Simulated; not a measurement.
# SnH2+ (doublet): from Hartree-Fock to the top rungs at distance Sn1–H2 = 1.502 Å, def2-SVP

Aim: climb from Hartree-Fock through coupled cluster and multireference methods for SnH2+ (doublet) at one geometry and basis, and see what each rung misses.

Method: def2-SVP, core rule «outside noble gas», up to 9 orbitals frozen; program: unnamed code, Gaussian basis.

The runs, in order: UHF; CCSD(T) on ROHF; CCSD(T) on UHF; BCCD(T) on ROHF; CISD; CCSDT(Q) on ROHF; CCSDT(Q) on UHF; CISDTQ; CASSCF and MRCISD+Q, 3 electrons in 3 orbitals; CASSCF and NEVPT2, 3 electrons in 3 orbitals; Full CI.

25 further runs of the same task are left out: 6 for a known fault of the program, 19 that didn't finish.

### Step 1. What is computed

The geometry derives from a PBE0/def2-TZVP stationary point (not a proven minimum). One bond is set to the value named and the two fragments are kept rigid. No spin-orbit coupling is included. Elements past krypton take def2 core potentials.

3 atoms, charge 1, spin multiplicity 2.

Atoms are counted from 1 here; the program's logs count them from 0.

Bond lengths: Sn1–H2 1.502 Å, Sn1–H3 1.655 Å. Angles: H2–Sn1–H3 180.0°.

In the tables R marks a restricted open-shell determinant and U an unrestricted one; 'pair' is the active space of 3 electrons in 3 orbitals; energies count from the table's Hartree-Fock row.

### Step 2. UHF

Contents of in.yaml:

```yaml
crystal:
  periodic: [false, false, false]
  atoms:
    - {symbol: Sn, position_ang: [0.000000, 0.000000, -0.051133]}
    - {symbol: H, position_ang: [0.000000, 0.000000, -1.553133]}
    - {symbol: H, position_ang: [0.000000, 0.000000, 1.604267]}
basis:
  gaussian: {orbitals: def2-SVP}
total_charge: 1
magnetization: {spin_polarized: true, initial_magnetization: 1}
hamiltonian: {xc: hf}
output: {orbitals: {seedname: orbitals}}
```

Run with:

```sh
dft run in.yaml --threads 1 --pin off --events-out ev --progress --plain --max-ram 2393MiB
```

Log:

```text
Functional definition: HF
  name "HF"
  cite "Fock, Z. Phys. 61, 126 (1930) doi:10.1007/BF01340294"
  parent pbe
  exchange = exact_x
  correlation = 0
444 factors; integrals over basis functions are off by at most 5.7e-4 eV
mean field evaluation 1: about -5826.7099 eV, gradient 5.4e0 eV
mean field evaluation 2: about -5826.7140 eV, gradient 5.4e0 eV
mean field evaluation 4: about -5827.0544 eV, gradient 5.9e-1 eV
mean field evaluation 8: about -5827.0645 eV, gradient 6.5e-4 eV
mean field -5827.06454855 eV, -214.1406724331 hartree, gradient 2.5e-5 eV, S^2 0.771708; 0 other end points of the search recorded, 0 dependent functions left out
reference -5827.06454855 eV, -214.1406724331 hartree; 12, 11 occupied and 24, 25 virtual orbitals, 444 factors
Total energy: -5827.06454855 eV, -214.1406724331 hartree
```

It took 0.3 s on 1 thread of Intel Xeon Platinum 8488C, shared host.

From the report: ⟨S²⟩ of the determinant 0.772 (pure doublet: 0.75).

### Step 3. CCSD(T) on ROHF

in.yaml: that of step 2 with these lines changed.

```diff
@@ -9,4 +9,3 @@
 total_charge: 1
-magnetization: {spin_polarized: true, initial_magnetization: 1}
-hamiltonian: {xc: hf}
-output: {orbitals: {seedname: orbitals}}
+magnetization: {spin_polarized: false, initial_magnetization: 1}
+correlation: {method: ccsd_t, electrons: outside_noble_gas}
```

Same command.

Log, cut to the lines that bear on the results:

```text
Functional definition: HF
  name "HF"
  cite "Fock, Z. Phys. 61, 126 (1930) doi:10.1007/BF01340294"
  parent pbe
[...]
444 factors; integrals over basis functions are off by at most 5.7e-4 eV
[...]
mean field -5826.95014393 eV, -214.1364681407 hartree, gradient 2.8e-6 eV, S^2 0.750000; 5 other end points of the search recorded, 0 dependent functions left out
determinant -5826.95014393 eV, -214.1364681407 hartree, with singles and doubles -5829.08392747 eV, -214.2148832394 hartree
determinant -5824.82667296 eV, -214.0584320220 hartree, with singles and doubles -5827.16682112 eV, -214.1444308808 hartree
9 core orbitals not correlated: weight in the atoms' cores, before any rotation towards them, 0.997 or more for the frozen orbitals, at most 0.004 for the correlated occupied ones
reference -5826.95014393 eV, -214.1364681407 hartree; 3, 2 occupied and 24, 25 virtual orbitals, 444 factors
second order -1.55167434 eV of doubles, -0.05143174 eV of singles
cycle   1  -2.11568110 eV  change   -7.9e-2 eV  update   1.2e-2
[...]
cycle   7  -2.12014817 eV  change   -5.2e-6 eV  update   5.6e-6
perturbative correction -0.03452699 eV, -0.0012688436 hartree
Total energy: -5829.10481909 eV, -214.2156509925 hartree
```

Run time: 0.72 s. Hardware: 1 thread of Intel Xeon Platinum 8488C, shared host.

From the report: correlation -2.1547 eV; T1 0.022; largest double amplitude 0.10.

### Step 4. CCSD(T) on UHF

in.yaml: that of step 3 with these lines changed.

```diff
@@ -9,3 +9,3 @@
 total_charge: 1
-magnetization: {spin_polarized: false, initial_magnetization: 1}
+magnetization: {spin_polarized: true, initial_magnetization: 1}
 correlation: {method: ccsd_t, electrons: outside_noble_gas}
```

Launched as before.

Log, cut to the lines that bear on the results:

```text
Functional definition: HF
  name "HF"
  cite "Fock, Z. Phys. 61, 126 (1930) doi:10.1007/BF01340294"
  parent pbe
[...]
444 factors; integrals over basis functions are off by at most 5.7e-4 eV
[...]
mean field -5827.06454855 eV, -214.1406724331 hartree, gradient 4.4e-6 eV, S^2 0.771708; 3 other end points of the search recorded, 0 dependent functions left out
determinant -5827.06454855 eV, -214.1406724331 hartree, with singles and doubles -5829.09289846 eV, -214.2152129175 hartree
determinant -5825.03013504 eV, -214.0659091156 hartree, with singles and doubles -5827.16222903 eV, -214.1442621245 hartree
9 core orbitals not correlated: weight in the atoms' cores, before any rotation towards them, 0.997 or more for the frozen orbitals, at most 0.004 for the correlated occupied ones
reference -5827.06454855 eV, -214.1406724331 hartree; 3, 2 occupied and 24, 25 virtual orbitals, 444 factors
second order -1.49919252 eV of doubles, -0.00000000 eV of singles
cycle   1  -2.01129185 eV  change   -7.2e-2 eV  update   1.2e-2
[...]
cycle   8  -2.01620528 eV  change    1.6e-6 eV  update   4.5e-6
perturbative correction -0.03307340 eV, -0.0012154249 hartree
Total energy: -5829.11382723 eV, -214.2159820355 hartree
```

It took 0.97 s on 1 thread of Intel Xeon Platinum 8488C, shared host.

From the report: ⟨S²⟩ of the determinant 0.772 (pure doublet: 0.75); correlation -2.0493 eV; T1 0.016; largest double amplitude 0.10.

### Step 5. BCCD(T) on ROHF

in.yaml: that of step 4 with these lines changed.

```diff
@@ -9,3 +9,3 @@
 total_charge: 1
-magnetization: {spin_polarized: true, initial_magnetization: 1}
-correlation: {method: ccsd_t, electrons: outside_noble_gas}
+magnetization: {spin_polarized: false, initial_magnetization: 1}
+correlation: {method: bccd_t, electrons: outside_noble_gas}
```

Launched as before.

Log, cut to the lines that bear on the results:

```text
Functional definition: HF
  name "HF"
  cite "Fock, Z. Phys. 61, 126 (1930) doi:10.1007/BF01340294"
  parent pbe
[...]
444 factors; integrals over basis functions are off by at most 5.7e-4 eV
[...]
mean field -5826.95014393 eV, -214.1364681407 hartree, gradient 2.8e-6 eV, S^2 0.750000; 5 other end points of the search recorded, 0 dependent functions left out
determinant -5826.95014393 eV, -214.1364681407 hartree, with singles and doubles -5829.08392747 eV, -214.2148832394 hartree
determinant -5824.82667296 eV, -214.0584320220 hartree, with singles and doubles -5827.16682112 eV, -214.1444308808 hartree
9 core orbitals not correlated: weight in the atoms' cores, before any rotation towards them, 0.997 or more for the frozen orbitals, at most 0.004 for the correlated occupied ones
reference -5826.95014393 eV, -214.1364681407 hartree; 3, 2 occupied and 24, 25 virtual orbitals, 444 factors
second order -1.55167434 eV of doubles, -0.05143174 eV of singles
cycle   1  -2.11807696 eV  change   -8.2e-2 eV  update   1.3e-2
[...]
cycle   9  -2.12102653 eV  change    9.4e-7 eV  update   1.8e-6
perturbative correction -0.03408775 eV, -0.0012527016 hartree
Total energy: -5829.10525821 eV, -214.2156671296 hartree
```

Wall time 0.9 s (1 thread of Intel Xeon Platinum 8488C, shared host).

From the report: correlation -2.1551 eV; largest double amplitude 0.10.

### Step 6. CISD

in.yaml: that of step 5 with these lines changed.

```diff
@@ -10,2 +10,2 @@
 magnetization: {spin_polarized: false, initial_magnetization: 1}
-correlation: {method: bccd_t, electrons: outside_noble_gas}
+correlation: {active_space: {ras: {orbitals: [2, 1, 24], electrons: 5, max_holes: 2, max_particles: 2}, fixed_orbitals: true}}
```

The command is unchanged.

Log:

```text
Functional definition: HF
  name "HF"
  cite "Fock, Z. Phys. 61, 126 (1930) doi:10.1007/BF01340294"
  parent pbe
  exchange = exact_x
  correlation = 0
444 factors; integrals over basis functions are off by at most 5.7e-4 eV
mean field evaluation 1: about -5826.6979 eV, gradient 6.6e0 eV
mean field evaluation 2: about -5826.7018 eV, gradient 6.6e0 eV
mean field evaluation 4: about -5826.9501 eV, gradient 1.8e-1 eV
mean field evaluation 8: about -5826.9501 eV, gradient 2.8e-4 eV
mean field evaluation 16: about -5826.9501 eV, gradient 4.5e-7 eV
mean field -5826.95014393 eV, -214.1364681407 hartree, gradient 2.8e-6 eV, S^2 0.750000; 4 other end points of the search recorded, 0 dependent functions left out
reference -5826.95014393 eV, -214.1364681407 hartree; 12, 11 occupied and 24, 25 virtual orbitals, 444 factors
state -5829.02385846 eV, -214.2126757443 hartree
Total energy: -5829.02385846 eV, -214.2126757443 hartree
```

Run time: 0.63 s. Hardware: 1 thread of Intel Xeon Platinum 8488C, shared host.

From the report: 2,075 determinants.

### Step 7. CCSDT(Q) on ROHF

in.yaml: that of step 6 with these lines changed.

```diff
@@ -10,2 +10,2 @@
 magnetization: {spin_polarized: false, initial_magnetization: 1}
-correlation: {active_space: {ras: {orbitals: [2, 1, 24], electrons: 5, max_holes: 2, max_particles: 2}, fixed_orbitals: true}}
+correlation: {method: ccsdt_q, electrons: outside_noble_gas}
```

Same command.

Log, cut to the lines that bear on the results:

```text
Functional definition: HF
  name "HF"
  cite "Fock, Z. Phys. 61, 126 (1930) doi:10.1007/BF01340294"
  parent pbe
[...]
761 factors; integrals over basis functions are off by at most 2.3e-7 eV
[...]
mean field -5826.95019394 eV, -214.1364699788 hartree, gradient 2.7e-6 eV, S^2 0.750000; 5 other end points of the search recorded, 0 dependent functions left out
determinant -5826.95019394 eV, -214.1364699788 hartree, with singles and doubles -5829.08398797 eV, -214.2148854630 hartree
determinant -5824.82672596 eV, -214.0584339697 hartree, with singles and doubles -5827.16688461 eV, -214.1444332139 hartree
9 core orbitals not correlated: weight in the atoms' cores, before any rotation towards them, 0.997 or more for the frozen orbitals, at most 0.004 for the correlated occupied ones
reference -5826.95019394 eV, -214.1364699788 hartree; 3, 2 occupied and 24, 25 virtual orbitals, 761 factors
second order -1.55168736 eV of doubles, -0.05143187 eV of singles
cycle   1  -1.95719246 eV  change   -3.5e-1 eV  update   5.3e-2
[...]
cycle  14  -2.16629678 eV  change    1.4e-7 eV  update   1.3e-7
perturbative correction -0.00082136 eV, -0.0000301845 hartree
Total energy: -5829.11731208 eV, -214.2161101015 hartree
```

Run time: 2.6 s. Hardware: 1 thread of Intel Xeon Platinum 8488C, shared host.

From the report: correlation -2.1671 eV; T1 0.022; largest double amplitude 0.11.

(Continued in part 2 of 2.)
